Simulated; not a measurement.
**NaPd3O4: from the listed structure to its properties**

Aim: for NaPd3O4, relax cell and atoms and compute bands, density of states and charges.

Method: DFT r2SCAN, scalar-relativistic, plane waves, PAW.

**The experiment to reproduce.**

From “Bonding and Electronic Nature of the Anionic Framework in LaPd3S4”, 2022, arxiv:2207.03387, for a powder of NaPd3O4: lattice constant a 5.6479 ± 0.0006 Å.

How close the calculation comes is told below.

**1. The starting structure**

It takes space group Pm-3n (No. 223, cubic). Conventional cell: a = 5.669 Å, b = 5.669 Å, c = 5.669 Å, α = 90.00°, β = 90.00°, γ = 90.00°. Na (site symmetry m-3) is surrounded by 8 O at 2.45 Å. Around Pd (site symmetry -4m2) lie 4 O at 2.00 Å. O (site symmetry 32) is surrounded by 3 Pd at 2.00 Å and 2 Na at 2.45 Å.

Structure file:

```
CELL_PARAMETERS angstrom
5.66916 0.00000 0.00000
0.00000 5.66916 0.00000
0.00000 0.00000 5.66916
ATOMIC_POSITIONS crystal
Na 0.50000 0.50000 0.50000
Na 0.00000 0.00000 0.00000
Pd 0.75000 0.00000 0.50000
Pd 0.00000 0.50000 0.25000
Pd 0.00000 0.50000 0.75000
Pd 0.25000 0.00000 0.50000
Pd 0.50000 0.75000 0.00000
Pd 0.50000 0.25000 0.00000
O 0.75000 0.25000 0.25000
O 0.25000 0.25000 0.75000
O 0.25000 0.75000 0.25000
O 0.75000 0.75000 0.75000
O 0.25000 0.25000 0.25000
O 0.75000 0.75000 0.25000
O 0.75000 0.25000 0.75000
O 0.25000 0.75000 0.75000
```

The structure comes from the Materials Project (structure only).

**2. Quick check of gap, pressure and forces**

Input file input.yaml:

```yaml
crystal:
  lattice:
    - [5.66916452, 0.0, 0.0]
    - [0.0, 5.66916452, 0.0]
    - [0.0, 0.0, 5.66916452]
  atoms:
    - { symbol: Na, position: [0.5, 0.5, 0.5] }
    - { symbol: Na, position: [0.0, 0.0, 0.0] }
    - { symbol: Pd, position: [0.75, 0.0, 0.5] }
    - { symbol: Pd, position: [0.0, 0.5, 0.25] }
    - { symbol: Pd, position: [0.0, 0.5, 0.75] }
    - { symbol: Pd, position: [0.25, 0.0, 0.5] }
    - { symbol: Pd, position: [0.5, 0.75, 0.0] }
    - { symbol: Pd, position: [0.5, 0.25, 0.0] }
    - { symbol: O, position: [0.75, 0.25, 0.25] }
    - { symbol: O, position: [0.25, 0.25, 0.75] }
    - { symbol: O, position: [0.25, 0.75, 0.25] }
    - { symbol: O, position: [0.75, 0.75, 0.75] }
    - { symbol: O, position: [0.25, 0.25, 0.25] }
    - { symbol: O, position: [0.75, 0.75, 0.25] }
    - { symbol: O, position: [0.75, 0.25, 0.75] }
    - { symbol: O, position: [0.25, 0.75, 0.75] }
basis:
  ecutwfc: 500
kpoints:
  mp_grid: { grid: [4, 4, 4] }
hamiltonian:
  xc: r2scan
scf:
  occupations: { method: gaussian, width: 0.1 }
output:
  forces: true
  stress: true
  eigenvalues: true
```

Run with:

```
$ dft run input.yaml --threads 8 --pin off --max-ram 22528MiB --backend cpu --events-out ev --progress --plain --runs-dir out
```

The log of the run (excerpt; [...] marks lines left out):

```text
Warning: RAYON_NUM_THREADS=8 ignored (pool sized by the plan → 8); use --threads N
[...]
Pseudopotentials: kind: paw
Pseudopotential: Na, paw, valence charge 9, recommended cutoff 500 eV (meta_gga), Na.paw
Pseudopotential: Pd, paw, valence charge 18, recommended cutoff 500 eV (meta_gga), Pd.paw
Pseudopotential: O, paw, valence charge 6, recommended cutoff 500 eV (meta_gga), O.paw
Functional definition: r2SCAN
[...]
Crystal: 16 atoms, lattice volume = 182.204 Å³
Basis set: ecut = 500 eV, 4625 PW (Γ), exchange–correlation on 180×180×180 points (64 copies of the dense FFT grid, shifted against one another)
Bands: 105, of which v1, the nominal top of the filled ones, is band 87 counted from 1 (86 counted from 0)
[...]
Entropy (-TS):   -0.026522 eV (-1.658 meV/atom)
Fermi energy:    12.075912 eV
[...]
--- Forces (eV/Å), atoms counted from 1 ---
  atom   1  Na     0.00000000    -0.00000000    -0.00000000
  atom   2  Na     0.00000000     0.00000000    -0.00000000
  atom   3  Pd     0.00000000    -0.00000000     0.00000000
  atom   4  Pd     0.00000000     0.00000000     0.00000000
  atom   5  Pd     0.00000000     0.00000000     0.00000000
  atom   6  Pd     0.00000000     0.00000000     0.00000000
  atom   7  Pd    -0.00000000     0.00000000     0.00000000
  atom   8  Pd     0.00000000    -0.00000000     0.00000000
[...]
--- Stress (GPa, compression-positive) ---
       -0.205653       0.000000      -0.000000
       -0.000000      -0.205653      -0.000000
        0.000000       0.000000      -0.205653
  P = ⅓ Tr σ = -0.2057 GPa (-2.057 kbar)
--- Band table (eV; the first three rows and the last of 10) ---
[...]
```

Wall time 8.8 s (8 threads of Arm Neoverse V1, shared host); peak memory 1.6 GiB.

From the probe: pressure -0.2 GPa, largest force 0.00 eV/Å, gap on this mesh none (metal). By this gap the next run takes a mesh of 6×6×6.

(Part 1 of 3 ends here.)
